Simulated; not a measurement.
# C3H9FHfS3: one molecule under many settings

Aim: run C3H9FHfS3 under a spread of inputs, and see what each costs and gives.

The runs use an electronic-structure code, Gaussian basis; the settings change from run to run.

### Step 1. The geometry

The structure was relaxed beforehand with PBE0-D4 in a triple-zeta def2 set. Hf takes a core potential in def2 sets; no spin-orbit term is included.

SMILES `C[S][Hf]([F])([S]C)[S]C`, 17 atoms, charge 0, spin multiplicity 1.

Atoms are counted from 1 here; the program's logs count them from 0.

Bond lengths: C1–S2 1.824 Å, C1–H9 1.089 Å, C1–H10 1.090 Å, C1–H11 1.089 Å, S2–Hf3 2.428 Å, Hf3–F4 1.895 Å, Hf3–S5 2.428 Å, Hf3–S7 2.428 Å, S5–C6 1.824 Å, C6–H12 1.090 Å, C6–H13 1.089 Å, C6–H14 1.089 Å, S7–C8 1.824 Å, C8–H15 1.089 Å, C8–H16 1.090 Å, C8–H17 1.089 Å. Angles: S2–C1–H9 107.0°, S2–C1–H10 111.3°, S2–C1–H11 110.6°, H9–C1–H10 108.3°, H9–C1–H11 109.4°, H10–C1–H11 110.0°, C1–S2–Hf3 103.5°, S2–Hf3–F4 110.9°, S2–Hf3–S5 108.0°, S2–Hf3–S7 108.0°, F4–Hf3–S5 110.9°, F4–Hf3–S7 110.9°, S5–Hf3–S7 108.0°, Hf3–S5–C6 103.6°, S5–C6–H12 111.3°, S5–C6–H13 107.0°, S5–C6–H14 110.7°, H12–C6–H13 108.3° and more.

### Step 2. r2SCANh/def2-SVPD

Set apart from the defaults: atoms shaken by 0.15 Å, a grid of angular degree 47, D4 dispersion, the search for lower states set to off.

in.yaml

```yaml
crystal:
  periodic: [false, false, false]
  atoms:
    - {symbol: C, position_ang: [-2.060681, -1.083471, 0.134337]}
    - {symbol: S, position_ang: [-1.213776, -1.618246, -1.731906]}
    - {symbol: Hf, position_ang: [1.393488, -0.839940, -1.263542]}
    - {symbol: F, position_ang: [2.459253, -2.167025, -2.371022]}
    - {symbol: S, position_ang: [1.345153, 1.429206, -1.343789]}
    - {symbol: C, position_ang: [-0.075676, 2.260729, -1.091395]}
    - {symbol: S, position_ang: [1.906033, -1.586744, 1.193797]}
    - {symbol: C, position_ang: [1.194587, 0.112441, 1.988138]}
    - {symbol: H, position_ang: [-2.897079, -1.552178, -0.398278]}
    - {symbol: H, position_ang: [-2.298202, -0.349358, 0.352227]}
    - {symbol: H, position_ang: [-1.628750, -1.718413, 0.910746]}
    - {symbol: H, position_ang: [-0.162928, 1.779132, 0.355207]}
    - {symbol: H, position_ang: [-0.358292, 3.263569, -0.932085]}
    - {symbol: H, position_ang: [-0.939773, 1.775716, -1.549722]}
    - {symbol: H, position_ang: [1.267485, -0.222990, 3.082357]}
    - {symbol: H, position_ang: [0.362195, 0.005029, 2.033052]}
    - {symbol: H, position_ang: [1.595561, 0.773047, 1.869926]}
basis:
  gaussian: {orbitals: def2-SVPD, final_grid: {core_spheres: 20, valence_spheres: 16, degree: 47}}
hamiltonian: {xc: {name: r2SCANh}, dispersion: d4}
scf: {lower_state_search: off}
```

The run is started by

```sh
> dft run in.yaml --threads 4 --pin off --events-out ev --progress --plain --max-ram 66560MiB --backend cuda --devices 0, --max-vram 37GiB
```

The log of the run:

```text
Functional definition: r2SCANh
  name "r2SCANh"
  cite "Bursch, Neugebauer, Ehlert & Grimme, J. Chem. Phys. 156, 134105 (2022) doi:10.1063/5.0086040"
  cite "Furness, Kaplan, Ning, Perdew & Sun, J. Phys. Chem. Lett. 11, 8208 (2020) doi:10.1021/acs.jpclett.0c02405"
  cite "Furness, Kaplan, Ning, Perdew & Sun, J. Phys. Chem. Lett. 11, 9248 (2020) doi:10.1021/acs.jpclett.0c03077"
  parent r2scan
  parameter a = 0.1
  parameter k0 = 0.174
  parameter k1 = 0.065
  parameter a1 = 4.9479
  exchange = (1 - a)*r2scan_x(k0 = k0, k1 = k1, a1 = a1) + a*exact_x
  correlation = r2scan_c
these checks for a lower state are left out or cut short: stability, starts, cluster_reference, orbital_swaps, neighbouring_geometries, increment
2398 factors; their error is unknown
mean field evaluation 1: about -39742.3228 eV, gradient 8.8e1 eV
mean field evaluation 2: about -39645.5852 eV, gradient 2.3e2 eV
mean field evaluation 4: about -39757.5985 eV, gradient 3.4e1 eV
mean field evaluation 8: about -39760.8099 eV, gradient 3.7e-1 eV
mean field evaluation 16: about -39760.8775 eV, gradient 1.3e-3 eV
mean field -39760.87748641 eV, -1461.1852967347 hartree, gradient 8.8e-6 eV, S^2 0.000000; 0 other end points of the search recorded, 0 dependent functions left out
reference -39760.87751175 eV, -1461.1852976662 hartree; 48, 48 occupied and 223, 223 virtual orbitals, 2398 factors
Total energy: -39761.04303490 eV, -1461.1913805298 hartree
Checks for a lower state left out: stability, starts, cluster_reference, orbital_swaps, neighbouring_geometries, increment
```

Wall time 6.5 s (1 × H100 (card shared with other runs) with 4 threads of AMD EPYC 7R13, shared host).

### Step 3. B2GP-PLYP/def2-SVP

This run has charge +1, multiplicity 2, a grid of angular degree 11.

in.yaml

```yaml
crystal:
  periodic: [false, false, false]
  atoms:
    - {symbol: C, position_ang: [-1.933670, -1.261206, -0.059818]}
    - {symbol: S, position_ang: [-1.144982, -1.488714, -1.689100]}
    - {symbol: Hf, position_ang: [1.183022, -0.940982, -1.272668]}
    - {symbol: F, position_ang: [2.317621, -1.842057, -2.493377]}
    - {symbol: S, position_ang: [1.435914, 1.465206, -1.471227]}
    - {symbol: C, position_ang: [-0.177429, 2.112815, -0.917898]}
    - {symbol: S, position_ang: [1.704455, -1.565636, 1.014410]}
    - {symbol: C, position_ang: [1.178337, -0.113442, 1.985312]}
    - {symbol: H, position_ang: [-2.986989, -1.513572, -0.177230]}
    - {symbol: H, position_ang: [-1.864538, -0.225097, 0.273045]}
    - {symbol: H, position_ang: [-1.483470, -1.921210, 0.679855]}
    - {symbol: H, position_ang: [-0.359898, 1.876704, 0.130929]}
    - {symbol: H, position_ang: [-0.139394, 3.196469, -1.023640]}
    - {symbol: H, position_ang: [-0.982444, 1.717185, -1.535054]}
    - {symbol: H, position_ang: [1.426908, -0.318396, 3.026054]}
    - {symbol: H, position_ang: [0.101241, 0.040918, 1.913832]}
    - {symbol: H, position_ang: [1.706214, 0.780317, 1.656677]}
basis:
  gaussian: {orbitals: def2-SVP, final_grid: {core_spheres: 5, valence_spheres: 4, degree: 11}}
total_charge: 1
magnetization: {spin_polarized: true, initial_magnetization: 1}
hamiltonian: {xc: {name: B2GP-PLYP}}
output: {forces: true}
```

The run is started by

```sh
> dft run in.yaml --threads 4 --pin off --events-out ev --progress --plain --max-ram 66560MiB --backend cpu
```

The log of the run (excerpt; [...] marks lines left out):

```text
Functional definition: B2GP-PLYP
  name "B2GP-PLYP"
  cite "Karton, Tarnopolsky, Lamère, Schatz & Martin, J. Phys. Chem. A 112, 12868 (2008) doi:10.1021/jp801805p"
  cite "Becke, Phys. Rev. A 38, 3098 (1988) doi:10.1103/PhysRevA.38.3098"
  cite "Lee, Yang & Parr, Phys. Rev. B 37, 785 (1988) doi:10.1103/PhysRevB.37.785"
[...]
1833 factors; integrals over basis functions are off by at most 1.5e-3 eV
[...]
mean field -39728.25487489 eV, -1459.9864378738 hartree, gradient 3.8e-6 eV, S^2 0.778048; 6 other end points of the search recorded, 0 dependent functions left out
19 core orbitals not correlated: weight in the atoms' cores, before any rotation towards them, 1.000 or more for the frozen orbitals, at most 0.000 for the correlated occupied ones
reference -39728.25501507 eV, -1459.9864430256 hartree; 29, 28 occupied and 139, 140 virtual orbitals, 1833 factors
[...]
Atom 7 at     1.178337    -0.113442     1.985312 Å, force    -0.200977    -0.036107     0.130456 eV/Å
Atom 8 at    -2.986989    -1.513572    -0.177230 Å, force    -0.170976     0.035692    -0.061099 eV/Å
Atom 9 at    -1.864538    -0.225097     0.273045 Å, force    -0.006271     0.212313     0.004103 eV/Å
Atom 10 at    -1.483470    -1.921210     0.679855 Å, force    -0.004096    -0.070273    -0.069324 eV/Å
Atom 11 at    -0.359898     1.876704     0.130929 Å, force     0.080177    -0.090449     0.212740 eV/Å
Atom 12 at    -0.139394     3.196469    -1.023640 Å, force    -0.007264     0.224686    -0.005815 eV/Å
Atom 13 at    -0.982444     1.717185    -1.535054 Å, force    -0.101967     0.000509    -0.146424 eV/Å
Atom 14 at     1.426908    -0.318396     3.026054 Å, force     0.037891     0.004432     0.186082 eV/Å
Atom 15 at     0.101241     0.040918     1.913832 Å, force    -0.237791     0.022907     0.081322 eV/Å
Atom 16 at     1.706214     0.780317     1.656677 Å, force     0.068144    -0.014389     0.109159 eV/Å
Dipole moment:    -1.155019     0.931585     0.625341 e Å
```

Wall time 61 s (4 threads of AMD EPYC 7R13, shared host); peak memory 1.2 GiB.

Largest force 2.002 eV/Å, ⟨S²⟩ 0.778.

### Step 4. wB97M-V/def2-mTZVPP

Edit in.yaml of step 3 so:

```diff
@@ -21,6 +21,3 @@
 basis:
-  gaussian: {orbitals: def2-SVP, final_grid: {core_spheres: 5, valence_spheres: 4, degree: 11}}
-total_charge: 1
-magnetization: {spin_polarized: true, initial_magnetization: 1}
-hamiltonian: {xc: {name: B2GP-PLYP}}
-output: {forces: true}
+  gaussian: {orbitals: def2-mTZVPP}
+hamiltonian: {xc: {name: wB97M-V}}
```

Launched as before.

The log of the run (excerpt; [...] marks lines left out):

```text
Functional definition: wB97M-V
  name "wB97M-V"
  cite "Mardirossian & Head-Gordon, J. Chem. Phys. 144, 214110 (2016) doi:10.1063/1.4952647"
  cite "Becke, J. Chem. Phys. 107, 8554 (1997) doi:10.1063/1.475007"
  cite "Vydrov & Van Voorhis, J. Chem. Phys. 133, 244103 (2010) doi:10.1063/1.3521275"
  # Of w^i u^j: cxij and so on, Table III.
[...]
  gx(w, u) = 1 - cx + cx01*u + cx10*w
  gss(w, u) = css00 + css04*u^4 + css10*w + css20*w^2 + css43*w^4*u^3
  gos(w, u) = cos00 + cos10*w + (cos20 + cos21*u)*w^2 + (cos60 + cos61*u)*w^6
[...]
      + integral(e_c_pw_mod_opposite_spin*gos(b97_w_opposite, b97_u_opposite)) + vv10(b, c)
2320 factors; their error is unknown
570 factors; integrals over basis functions are off by at most 5.3e-6 eV
[...]
mean field -39789.68644269 eV, -1462.2440063508 hartree, gradient 2.5e-5 eV, S^2 0.000000; 0 other end points of the search recorded, 0 dependent functions left out
reference -39789.68650037 eV, -1462.2440084703 hartree; 48, 48 occupied and 195, 195 virtual orbitals, 2320 factors
Total energy: -39789.68650037 eV, -1462.2440084703 hartree
```

Wall time 16 s (4 threads of AMD EPYC 7R13, shared host); peak memory 1.2 GiB.

### Step 5. CAM-B3LYP/def2-TZVP

Edit in.yaml of step 4 so:

```diff
@@ -21,3 +21,4 @@
 basis:
-  gaussian: {orbitals: def2-mTZVPP}
-hamiltonian: {xc: {name: wB97M-V}}
+  gaussian: {orbitals: def2-TZVP}
+hamiltonian: {xc: {name: CAM-B3LYP}}
+output: {forces: true}
```

The run is started by

```sh
> dft run in.yaml --threads 4 --pin off --events-out ev --progress --plain --max-ram 66560MiB --backend cuda --devices 0, --max-vram 37GiB
```

The log of the run (excerpt; [...] marks lines left out):

```text
Functional definition: CAM-B3LYP
  name "CAM-B3LYP"
  cite "Yanai, Tew & Handy, Chem. Phys. Lett. 393, 51 (2004) doi:10.1016/j.cplett.2004.06.011"
  cite "Iikura, Tsuneda, Yanai & Hirao, J. Chem. Phys. 115, 3540 (2001) doi:10.1063/1.1383587"
  cite "Becke, Phys. Rev. A 38, 3098 (1988) doi:10.1103/PhysRevA.38.3098"
  cite "Lee, Yang & Parr, Phys. Rev. B 37, 785 (1988) doi:10.1103/PhysRevB.37.785"
  cite "Vosko, Wilk & Nusair, Can. J. Phys. 58, 1200 (1980) doi:10.1139/p80-159"
[...]
  # Exact exchange under (alpha + beta erf(omega r))/r, Becke's under what is left of 1/r.
[...]
2278 factors; their error is unknown
567 factors; integrals over basis functions are off by at most 1.0e-5 eV
[...]
mean field -39794.22871157 eV, -1462.4109316533 hartree, gradient 5.5e-5 eV, S^2 0.000000; 0 other end points of the search recorded, 0 dependent functions left out
[...]
Atom 7 at     1.178337    -0.113442     1.985312 Å, force    -0.023575     0.092229     0.110613 eV/Å
Atom 8 at    -2.986989    -1.513572    -0.177230 Å, force     0.076345     0.020442     0.030553 eV/Å
Atom 9 at    -1.864538    -0.225097     0.273045 Å, force    -0.022127    -0.088026    -0.011014 eV/Å
Atom 10 at    -1.483470    -1.921210     0.679855 Å, force    -0.060758     0.056046    -0.046017 eV/Å
Atom 11 at    -0.359898     1.876704     0.130929 Å, force    -0.002308     0.034660    -0.084360 eV/Å
Atom 12 at    -0.139394     3.196469    -1.023640 Å, force    -0.024167    -0.080028     0.012986 eV/Å
Atom 13 at    -0.982444     1.717185    -1.535054 Å, force     0.051079     0.055261     0.058213 eV/Å
Atom 14 at     1.426908    -0.318396     3.026054 Å, force    -0.024338     0.035712    -0.072727 eV/Å
Atom 15 at     0.101241     0.040918     1.913832 Å, force     0.088320     0.002063     0.024050 eV/Å
Atom 16 at     1.706214     0.780317     1.656677 Å, force    -0.048359    -0.062546     0.052683 eV/Å
Dipole moment:    -0.502232     0.398611     0.540223 e Å
```

It took 5.5 s on 1 × H100 (card shared with other runs) with 4 threads of AMD EPYC 7R13, shared host; peak host memory 1 GiB.

Largest force 0.146 eV/Å, dipole 4.03 D.

### Step 6. B2GP-PLYP/def2-mTZVPP

Options: atoms shaken by 0.15 Å.

in.yaml

```yaml
crystal:
  periodic: [false, false, false]
  atoms:
    - {symbol: C, position_ang: [-1.678163, -1.402724, -0.094454]}
    - {symbol: S, position_ang: [-1.044597, -1.485400, -1.763026]}
    - {symbol: Hf, position_ang: [1.097941, -1.022716, -1.089340]}
    - {symbol: F, position_ang: [2.181587, -1.761189, -2.391522]}
    - {symbol: S, position_ang: [1.507528, 1.561932, -1.304099]}
    - {symbol: C, position_ang: [-0.106272, 2.102432, -0.862313]}
    - {symbol: S, position_ang: [1.600559, -1.557441, 0.901370]}
    - {symbol: C, position_ang: [1.041751, -0.095490, 1.813870]}
    - {symbol: H, position_ang: [-3.038050, -1.725991, -0.215395]}
    - {symbol: H, position_ang: [-2.049420, -0.308988, 0.176910]}
    - {symbol: H, position_ang: [-1.566020, -2.111053, 0.902713]}
    - {symbol: H, position_ang: [-0.444438, 1.929432, 0.064691]}
    - {symbol: H, position_ang: [-0.098989, 2.963715, -0.850854]}
    - {symbol: H, position_ang: [-1.267931, 1.741175, -1.425014]}
    - {symbol: H, position_ang: [1.325339, -0.248700, 2.828374]}
    - {symbol: H, position_ang: [0.268917, -0.001911, 1.791383]}
    - {symbol: H, position_ang: [1.673213, 0.903581, 1.553682]}
basis:
  gaussian: {orbitals: def2-mTZVPP}
hamiltonian: {xc: {name: B2GP-PLYP}}
output: {forces: true}
```

The run is started by

```sh
> dft run in.yaml --threads 4 --pin off --events-out ev --progress --plain --max-ram 66560MiB --backend cpu
```

The log of the run (excerpt; [...] marks lines left out):

```text
Functional definition: B2GP-PLYP
  name "B2GP-PLYP"
  cite "Karton, Tarnopolsky, Lamère, Schatz & Martin, J. Phys. Chem. A 112, 12868 (2008) doi:10.1021/jp801805p"
  cite "Becke, Phys. Rev. A 38, 3098 (1988) doi:10.1103/PhysRevA.38.3098"
  cite "Lee, Yang & Parr, Phys. Rev. B 37, 785 (1988) doi:10.1103/PhysRevB.37.785"
[...]
2292 factors; integrals over basis functions are off by at most 1.4e-3 eV
[...]
mean field -39744.66400704 eV, -1460.5894623577 hartree, gradient 9.8e-6 eV, S^2 0.000000; 0 other end points of the search recorded, 0 dependent functions left out
19 core orbitals not correlated: weight in the atoms' cores, before any rotation towards them, 1.000 or more for the frozen orbitals, at most 0.000 for the correlated occupied ones
reference -39744.66415964 eV, -1460.5894679658 hartree; 29, 29 occupied and 195, 195 virtual orbitals, 2292 factors
[...]
Atom 7 at     1.041751    -0.095490     1.813870 Å, force    29.362038    -0.248199     1.195684 eV/Å
Atom 8 at    -3.038050    -1.725991    -0.215395 Å, force     3.874286     0.551375     0.038918 eV/Å
Atom 9 at    -2.049420    -0.308988     0.176910 Å, force     1.737516    -2.097534    -0.135819 eV/Å
Atom 10 at    -1.566020    -2.111053     0.902713 Å, force     0.822923     1.882980    -3.061165 eV/Å
Atom 11 at    -0.444438     1.929432     0.064691 Å, force    -0.411669    -1.513890     3.956971 eV/Å
Atom 12 at    -0.098989     2.963715    -0.850854 Å, force     0.100162    15.664654    -0.814740 eV/Å
Atom 13 at    -1.267931     1.741175    -1.425014 Å, force     3.949583     0.897024     0.681131 eV/Å
Atom 14 at     1.325339    -0.248700     2.828374 Å, force     0.197250    -0.467238     0.804617 eV/Å
Atom 15 at     0.268917    -0.001911     1.791383 Å, force   -28.027175     3.581081    -1.402647 eV/Å
Atom 16 at     1.673213     0.903581     1.553682 Å, force    -1.805355    -2.549220     0.079773 eV/Å
Dipole moment:    -0.500954    -0.002857     0.869123 e Å
```

Wall time 28 s (4 threads of AMD EPYC 7R13, shared host); peak memory 1.1 GiB.

Largest force 29.387 eV/Å, dipole 4.82 D.

### Step 7. B3LYP/def2-SVP

Set apart from the defaults: D3(BJ) with three-body dispersion.

in.yaml

```yaml
crystal:
  periodic: [false, false, false]
  atoms:
    - {symbol: C, position_ang: [-1.933670, -1.261206, -0.059818]}
    - {symbol: S, position_ang: [-1.144982, -1.488714, -1.689100]}
    - {symbol: Hf, position_ang: [1.183022, -0.940982, -1.272668]}
    - {symbol: F, position_ang: [2.317621, -1.842057, -2.493377]}
    - {symbol: S, position_ang: [1.435914, 1.465206, -1.471227]}
    - {symbol: C, position_ang: [-0.177429, 2.112815, -0.917898]}
    - {symbol: S, position_ang: [1.704455, -1.565636, 1.014410]}
    - {symbol: C, position_ang: [1.178337, -0.113442, 1.985312]}
    - {symbol: H, position_ang: [-2.986989, -1.513572, -0.177230]}
    - {symbol: H, position_ang: [-1.864538, -0.225097, 0.273045]}
    - {symbol: H, position_ang: [-1.483470, -1.921210, 0.679855]}
    - {symbol: H, position_ang: [-0.359898, 1.876704, 0.130929]}
    - {symbol: H, position_ang: [-0.139394, 3.196469, -1.023640]}
    - {symbol: H, position_ang: [-0.982444, 1.717185, -1.535054]}
    - {symbol: H, position_ang: [1.426908, -0.318396, 3.026054]}
    - {symbol: H, position_ang: [0.101241, 0.040918, 1.913832]}
    - {symbol: H, position_ang: [1.706214, 0.780317, 1.656677]}
basis:
  gaussian: {orbitals: def2-SVP}
hamiltonian: {xc: {name: B3LYP}, dispersion: d3bjatm}
output: {forces: true}
```

The command is unchanged.

The log of the run (excerpt; [...] marks lines left out):

```text
Functional definition: B3LYP
  name "B3LYP"
  cite "Stephens, Devlin, Chabalowski & Frisch, J. Phys. Chem. 98, 11623 (1994) doi:10.1021/j100096a001"
  cite "Becke, Phys. Rev. A 38, 3098 (1988) doi:10.1103/PhysRevA.38.3098"
  cite "Lee, Yang & Parr, Phys. Rev. B 37, 785 (1988) doi:10.1103/PhysRevB.37.785"
  cite "Vosko, Wilk & Nusair, Can. J. Phys. 58, 1200 (1980) doi:10.1139/p80-159"
[...]
1833 factors; integrals over basis functions are off by at most 1.5e-3 eV
[...]
mean field -39780.66675299 eV, -1461.9125388679 hartree, gradient 1.7e-5 eV, S^2 0.000000; 0 other end points of the search recorded, 0 dependent functions left out
[...]
reference -39780.66711942 eV, -1461.9125523340 hartree; 48, 48 occupied and 139, 139 virtual orbitals, 1833 factors
Total energy: -39781.71934555 eV, -1461.9512209309 hartree
[...]
Atom 7 at     1.178337    -0.113442     1.985312 Å, force    -0.012671     0.032521     0.039603 eV/Å
Atom 8 at    -2.986989    -1.513572    -0.177230 Å, force    -0.306359    -0.063959     0.004826 eV/Å
Atom 9 at    -1.864538    -0.225097     0.273045 Å, force     0.013085     0.299732     0.125486 eV/Å
Atom 10 at    -1.483470    -1.921210     0.679855 Å, force     0.118474    -0.182441     0.240858 eV/Å
Atom 11 at    -0.359898     1.876704     0.130929 Å, force    -0.082293    -0.063725     0.307782 eV/Å
Atom 12 at    -0.139394     3.196469    -1.023640 Å, force    -0.026106     0.311828    -0.016182 eV/Å
Atom 13 at    -0.982444     1.717185    -1.535054 Å, force    -0.258098    -0.105877    -0.165093 eV/Å
Atom 14 at     1.426908    -0.318396     3.026054 Å, force     0.055968    -0.023499     0.307336 eV/Å
Atom 15 at     0.101241     0.040918     1.913832 Å, force    -0.316315     0.072897    -0.010790 eV/Å
Atom 16 at     1.706214     0.780317     1.656677 Å, force     0.139503     0.281453    -0.080858 eV/Å
Dipole moment:    -0.540215     0.428724     0.581105 e Å
```

Run time: 5.5 s. Hardware: 4 threads of AMD EPYC 7R13, shared host.

Largest force 0.531 eV/Å, dipole 4.33 D.

### Step 8. SVWN5/def2-TZVPP

Options: finite nuclei, the search for lower states set to off.

Edit in.yaml of step 7 so:

```diff
@@ -21,4 +21,4 @@
 basis:
-  gaussian: {orbitals: def2-SVP}
-hamiltonian: {xc: {name: B3LYP}, dispersion: d3bjatm}
-output: {forces: true}
+  gaussian: {orbitals: def2-TZVPP, nuclear_model: gaussian}
+hamiltonian: {xc: {name: SVWN5}}
+scf: {lower_state_search: off}
```

The run is started by

```sh
> dft run in.yaml --threads 4 --pin off --events-out ev --progress --plain --max-ram 66560MiB --backend cuda --devices 0, --max-vram 37GiB
```

The log of the run (excerpt; [...] marks lines left out):

```text
Functional definition: SVWN5
  name "SVWN5"
  cite "Dirac, Proc. Camb. Phil. Soc. 26, 376 (1930) doi:10.1017/S0305004100016108"
  cite "Slater, Phys. Rev. 81, 385 (1951) doi:10.1103/PhysRev.81.385"
  cite "Vosko, Wilk & Nusair, Can. J. Phys. 58, 1200 (1980) doi:10.1139/p80-159"
[...]
2437 factors; their error is unknown
[...]
mean field -39635.20362706 eV, -1456.5668675886 hartree, gradient 2.2e-6 eV, S^2 0.000000; 0 other end points of the search recorded, 0 dependent functions left out
reference -39635.20367689 eV, -1456.5668694198 hartree; 48, 48 occupied and 384, 384 virtual orbitals, 2437 factors
Total energy: -39635.20367689 eV, -1456.5668694198 hartree
Checks for a lower state left out: stability, starts, cluster_reference, orbital_swaps, neighbouring_geometries, increment
```

Wall time 6 s (1 × H100 (card shared with other runs) with 4 threads of AMD EPYC 7R13, shared host).

[end of part 1 of 2]
